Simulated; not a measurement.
# C₄H₂F₈: one molecule under many settings, part 2 of 2

Gaussian basis; the settings change from run to run.

**7. r2SCAN50/def2-mTZVPP**

Options: charge +1, multiplicity 2, restricted open-shell orbitals, atoms shaken by 0.15 Å, a point charge of 2.00 e beside it, D3(BJ) dispersion, high accuracy.

File in.yaml:

```yaml
crystal:
  periodic: [false, false, false]
  atoms:
    - {symbol: F, position_ang: [-2.284158, 0.859737, 0.325688]}
    - {symbol: C, position_ang: [-1.338551, 0.129536, 0.287822]}
    - {symbol: C, position_ang: [0.090512, 0.088671, 0.329458]}
    - {symbol: F, position_ang: [0.516364, 0.089110, 1.439661]}
    - {symbol: C, position_ang: [0.593840, 1.128603, -0.397349]}
    - {symbol: F, position_ang: [-0.192652, 1.257231, -1.742359]}
    - {symbol: F, position_ang: [0.149710, 2.377710, 0.167297]}
    - {symbol: F, position_ang: [1.684238, 1.563560, -0.630164]}
    - {symbol: C, position_ang: [0.640367, -1.338954, 0.017560]}
    - {symbol: F, position_ang: [1.879347, -1.362736, 0.186825]}
    - {symbol: F, position_ang: [0.546278, -2.312763, 0.422301]}
    - {symbol: F, position_ang: [0.445013, -1.150314, -1.429506]}
    - {symbol: H, position_ang: [-1.902894, -0.510209, -0.576548]}
    - {symbol: H, position_ang: [-1.747337, -0.759912, 0.820225]}
basis:
  gaussian: {orbitals: def2-mTZVPP, point_charges: [{charge: 2.00, position_ang: [5.155, -0.663, -0.544]}]}
total_charge: 1
magnetization: {spin_polarized: false, initial_magnetization: 1}
hamiltonian: {xc: {name: r2SCAN50}, dispersion: d3bj}
accuracy: high
output: {forces: true}
```

Launch:

```bash
$ dft run in.yaml --threads 4 --pin off --events-out ev --progress --plain --max-ram 46080MiB --backend cuda --devices 0, --max-vram 37GiB
```

Standard output, cut to the lines that bear on the results:

```text
Warning: the engine holds no damping parameters fitted to this dispersion correction and functional, so the run takes those fitted to r2scan50 beside the three-body term, which d3bj leaves out (hamiltonian.dispersion, under Limitations)
Functional definition: r2SCAN50
  name "r2SCAN50"
  cite "Bursch, Neugebauer, Ehlert & Grimme, J. Chem. Phys. 156, 134105 (2022) doi:10.1063/5.0086040"
  cite "Furness, Kaplan, Ning, Perdew & Sun, J. Phys. Chem. Lett. 11, 8208 (2020) doi:10.1021/acs.jpclett.0c02405"
  cite "Furness, Kaplan, Ning, Perdew & Sun, J. Phys. Chem. Lett. 11, 9248 (2020) doi:10.1021/acs.jpclett.0c03077"
  parent r2scan
[...]
5796 factors; integrals over basis functions are off by at most 2.1e-8 eV
[...]
mean field -25880.33257807 eV, -951.0846799246 hartree, gradient 6.1e-8 eV, S^2 0.750000; 0 other end points of the search recorded, 0 dependent functions left out
[...]
reference -25880.33257871 eV, -951.0846799482 hartree; 49, 48 occupied and 229, 230 virtual orbitals, 5796 factors
[...]
Atom 3 at     0.516364     0.089110     1.439661 Å, force     3.408106     2.502346    12.866867 eV/Å
Atom 4 at     0.593840     1.128603    -0.397349 Å, force    -6.434728    11.997441    -7.307951 eV/Å
Atom 5 at    -0.192652     1.257231    -1.742359 Å, force     2.186119    -1.557496     4.389232 eV/Å
Atom 6 at     0.149710     2.377710     0.167297 Å, force    -1.879766    -3.351323     0.858806 eV/Å
Atom 7 at     1.684238     1.563560    -0.630164 Å, force     7.819823    -2.212446    -1.765049 eV/Å
Atom 8 at     0.640367    -1.338954     0.017560 Å, force     1.736334    19.393107   -15.128810 eV/Å
Atom 9 at     1.879347    -1.362736     0.186825 Å, force    12.034926     7.679052    -1.299534 eV/Å
Atom 10 at     0.546278    -2.312763     0.422301 Å, force   -13.780236   -25.435007    10.033179 eV/Å
Atom 11 at     0.445013    -1.150314    -1.429506 Å, force     0.247129    -2.107969     1.713274 eV/Å
Atom 12 at    -1.902894    -0.510209    -0.576548 Å, force     1.062102    -1.001471    -0.240972 eV/Å
Atom 13 at    -1.747337    -0.759912     0.820225 Å, force     0.130870    -1.217780     0.219875 eV/Å
Dipole moment:    -1.917460    -0.647922     0.747222 e Å
```

Run time: 14 s. Hardware: 1 × H100 (card shared with other runs) with 4 threads of AMD EPYC 7R13, shared host; peak host memory 1.7 GiB.

Largest force 30.619 eV/Å.

**8. HSE06/def2-TZVPP**

File in.yaml:

```yaml
crystal:
  periodic: [false, false, false]
  atoms:
    - {symbol: F, position_ang: [-2.093639, 0.932619, 0.671568]}
    - {symbol: C, position_ang: [-1.394788, -0.206204, 0.385421]}
    - {symbol: C, position_ang: [0.101254, 0.071025, 0.373654]}
    - {symbol: F, position_ang: [0.538058, 0.325571, 1.640748]}
    - {symbol: C, position_ang: [0.455946, 1.308776, -0.490132]}
    - {symbol: F, position_ang: [-0.205715, 1.269036, -1.646363]}
    - {symbol: F, position_ang: [0.129157, 2.420197, 0.148289]}
    - {symbol: F, position_ang: [1.757834, 1.359742, -0.760393]}
    - {symbol: C, position_ang: [0.844264, -1.196755, -0.109516]}
    - {symbol: F, position_ang: [2.140094, -1.132941, 0.140716]}
    - {symbol: F, position_ang: [0.359212, -2.269132, 0.522800]}
    - {symbol: F, position_ang: [0.665064, -1.377133, -1.417257]}
    - {symbol: H, position_ang: [-1.711609, -0.584898, -0.589315]}
    - {symbol: H, position_ang: [-1.597932, -0.949201, 1.158681]}
basis:
  gaussian: {orbitals: def2-TZVPP}
hamiltonian: {xc: {name: HSE06}}
output: {forces: true}
```

Same command.

Standard output, cut to the lines that bear on the results:

```text
Functional definition: HSE06
  name "HSE06"
  cite "Heyd, Scuseria & Ernzerhof, J. Chem. Phys. 118, 8207 (2003) doi:10.1063/1.1564060"
  cite "Krukau, Vydrov, Izmaylov & Scuseria, J. Chem. Phys. 125, 224106 (2006) doi:10.1063/1.2404663"
  cite "Heyd & Scuseria, J. Chem. Phys. 120, 7274 (2004) doi:10.1063/1.1668634"
  cite "Ernzerhof & Perdew, J. Chem. Phys. 109, 3313 (1998) doi:10.1063/1.476928"
  cite "Perdew, Burke & Ernzerhof, Phys. Rev. Lett. 77, 3865 (1996) doi:10.1103/PhysRevLett.77.3865"
  parent pbe
[...]
  # The whole range is PBE's own exchange, as in plane waves. The composition of these papers is wPBEh.
[...]
2086 factors; their error is unknown
121 factors; integrals over basis functions are off by at most 2.2e-7 eV
[...]
Atom 4 at     0.455946     1.308776    -0.490132 Å, force     0.004083     0.017744    -0.010937 eV/Å
Atom 5 at    -0.205715     1.269036    -1.646363 Å, force     0.002051     0.009003    -0.007698 eV/Å
Atom 6 at     0.129157     2.420197     0.148289 Å, force    -0.000366     0.010533     0.001363 eV/Å
Atom 7 at     1.757834     1.359742    -0.760393 Å, force     0.005267     0.009240    -0.007649 eV/Å
Atom 8 at     0.844264    -1.196755    -0.109516 Å, force     0.005132    -0.014920    -0.004150 eV/Å
Atom 9 at     2.140094    -1.132941     0.140716 Å, force     0.008283    -0.007328     0.001963 eV/Å
Atom 10 at     0.359212    -2.269132     0.522800 Å, force     0.004124    -0.013050     0.003004 eV/Å
Atom 11 at     0.665064    -1.377133    -1.417257 Å, force     0.005569    -0.010736    -0.007898 eV/Å
Atom 12 at    -1.711609    -0.584898    -0.589315 Å, force     0.000124     0.007214     0.020666 eV/Å
Atom 13 at    -1.597932    -0.949201     1.158681 Å, force    -0.002602     0.017468    -0.018984 eV/Å
Dipole moment:    -0.206921    -0.317479    -0.056513 e Å
```

Wall time 5 s (1 × H100 (card shared with other runs) with 4 threads of AMD EPYC 7R13, shared host); peak host memory 1.1 GiB.

Largest force 0.039 eV/Å, dipole 1.84 D.

**9. BCCD(T)/STO-3G**

Set apart from the defaults: correlated electrons set to outside_noble_gas, the search for lower states set to off.

Edit in.yaml of step 8 so:

```diff
@@ -18,4 +18,5 @@
 basis:
-  gaussian: {orbitals: def2-TZVPP}
-hamiltonian: {xc: {name: HSE06}}
-output: {forces: true}
+  gaussian: {orbitals: STO-3G}
+hamiltonian: {xc: {name: HF}}
+correlation: {method: bccd_t, electrons: outside_noble_gas}
+scf: {lower_state_search: off}
```

Launch:

```bash
$ dft run in.yaml --threads 4 --pin off --events-out ev --progress --plain --max-ram 46080MiB --backend cpu
```

Standard output, cut to the lines that bear on the results:

```text
Functional definition: HF
  name "HF"
  cite "Fock, Z. Phys. 61, 126 (1930) doi:10.1007/BF01340294"
  parent pbe
[...]
936 factors; integrals over basis functions are off by at most 3.6e-5 eV
[...]
mean field -25445.30319897 eV, -935.0976451160 hartree, gradient 1.3e-6 eV, S^2 0.000000; 0 other end points of the search recorded, 0 dependent functions left out
12 core orbitals not correlated: weight in the atoms' cores, before any rotation towards them, 1.000 or more for the frozen orbitals, at most 0.000 for the correlated occupied ones
reference -25445.30319897 eV, -935.0976451160 hartree; 37, 37 occupied and 13, 13 virtual orbitals, 936 factors
second order -8.50337584 eV of doubles, -0.00000000 eV of singles
cycle   1  -9.87414953 eV  change    -1.4e0 eV  update   1.1e-1
[...]
cycle   8  -10.59919907 eV  change    8.9e-5 eV  update   2.7e-5
perturbative correction -0.37532162 eV, -0.0137928152 hartree
Total energy: -25456.27771965 eV, -935.5009513125 hartree
Checks for a lower state left out: stability, starts, cluster_reference, orbital_swaps, neighbouring_geometries, increment
```

It took 2.6 s on 4 threads of AMD EPYC 7R13, shared host; peak memory 0.3 GiB.

**10. PBEsol/aug-cc-pVDZ**

Options: atoms shaken by 0.03 Å, density fitting with cc-pVTZ-jkfit.

File in.yaml:

```yaml
crystal:
  periodic: [false, false, false]
  atoms:
    - {symbol: F, position_ang: [-2.109925, 0.917278, 0.664303]}
    - {symbol: C, position_ang: [-1.337413, -0.191961, 0.371965]}
    - {symbol: C, position_ang: [0.084969, 0.063477, 0.438550]}
    - {symbol: F, position_ang: [0.543629, 0.313684, 1.637809]}
    - {symbol: C, position_ang: [0.436092, 1.308635, -0.516960]}
    - {symbol: F, position_ang: [-0.200752, 1.280573, -1.584295]}
    - {symbol: F, position_ang: [0.181743, 2.388172, 0.101886]}
    - {symbol: F, position_ang: [1.828155, 1.340978, -0.711684]}
    - {symbol: C, position_ang: [0.866544, -1.180221, -0.072826]}
    - {symbol: F, position_ang: [2.133519, -1.121569, 0.132955]}
    - {symbol: F, position_ang: [0.412712, -2.313668, 0.576913]}
    - {symbol: F, position_ang: [0.669544, -1.380000, -1.427656]}
    - {symbol: H, position_ang: [-1.694162, -0.631479, -0.644482]}
    - {symbol: H, position_ang: [-1.562641, -0.957712, 1.142286]}
basis:
  gaussian: {orbitals: aug-cc-pVDZ, fitting: {mean_field: cc-pVTZ-jkfit}}
hamiltonian: {xc: {name: PBEsol}}
```

Launch:

```bash
$ dft run in.yaml --threads 4 --pin off --events-out ev --progress --plain --max-ram 46080MiB --backend cuda --devices 0, --max-vram 37GiB
```

Standard output:

```text
Functional definition: PBEsol
  name "PBEsol"
  cite "Perdew et al., Phys. Rev. Lett. 100, 136406 (2008) doi:10.1103/PhysRevLett.100.136406"
  cite "Perdew, Burke & Ernzerhof, Phys. Rev. Lett. 77, 3865 (1996) doi:10.1103/PhysRevLett.77.3865"
  parent pbesol
  exchange = pbesol_x
  correlation = pbesol_c
1008 factors; integrals over basis functions are off by at most 2.2e-1 eV
mean field evaluation 1: about -25805.8914 eV, gradient 6.0e1 eV
mean field evaluation 2: about -25800.2358 eV, gradient 8.0e1 eV
mean field evaluation 4: about -25812.6334 eV, gradient 4.3e0 eV
mean field evaluation 8: about -25812.6628 eV, gradient 4.1e-1 eV
mean field evaluation 16: about -25812.6631 eV, gradient 1.6e-4 eV
mean field -25812.66313050 eV, -948.5978735943 hartree, gradient 3.7e-5 eV, S^2 0.000000; 0 other end points of the search recorded, 0 dependent functions left out
reference -25812.66319608 eV, -948.5978760044 hartree; 49, 49 occupied and 245, 245 virtual orbitals, 1008 factors
Total energy: -25812.66319608 eV, -948.5978760044 hartree
```

Wall time 2.8 s (1 × H100 (card shared with other runs) with 4 threads of AMD EPYC 7R13, shared host); peak host memory 0.81 GiB.

**11. All runs side by side**

| level | charge | multiplicity | geometry | functions | energy (eV) | time |
| --- | --- | --- | --- | --- | --- | --- |
| RPA/6-31G* | 1 | 2 | shaken | 184 | -25831.510 | 63 s |
| B97M-V/6-31G* | 0 | 1 | relaxed | 184 | -25907.536 | 13 s |
| wPBEh/6-31G* | 0 | 1 | relaxed | 184 | -25892.285 | 5.5 s |
| PBE0/cc-pVTZ-DK | 0 | 1 | relaxed | 388 | -25920.829 | 13 s |
| r2SCAN0/cc-pVTZ | 0 | 1 | shaken | 388 | -25908.773 | 3.6 s |
| r2SCAN50/def2-mTZVPP | 1 | 2 | shaken, point charge | 278 | -25880.446 | 14 s |
| HSE06/def2-TZVPP | 0 | 1 | relaxed | 400 | -25900.454 | 5 s |
| BCCD(T)/STO-3G | 0 | 1 | relaxed | 62 | -25456.278 | 2.6 s |
| PBEsol/aug-cc-pVDZ | 0 | 1 | shaken | 294 | -25812.663 | 2.8 s |

**12. Outcome**

This closing draws on all 2 parts.

```
                                         quantity                  value
                                             runs                      9
                                         quickest  BCCD(T)/STO-3G, 2.6 s
                                          slowest       RPA/6-31G*, 63 s
spread of total energies, same state and geometry               464.6 eV
                  dipole, same state and geometry         1.59 to 1.84 D
```

What this shows: Run time spans a factor of 24, from BCCD(T)/STO-3G to RPA/6-31G*. The jobs differ in tasks and options as well as level. Total energies at one charge and spin differ by 465 eV between levels, so only differences within one level mean anything. At the PBE0-D4/def2-TZVP geometry and in the same state, the sound runs without point charges leave forces up to 0.80 eV/Å (B97M-V/6-31G*), against 7.8 eV/Å where the atoms were moved. At that geometry and state the dipole changes by 16 % between the lowest and highest value.
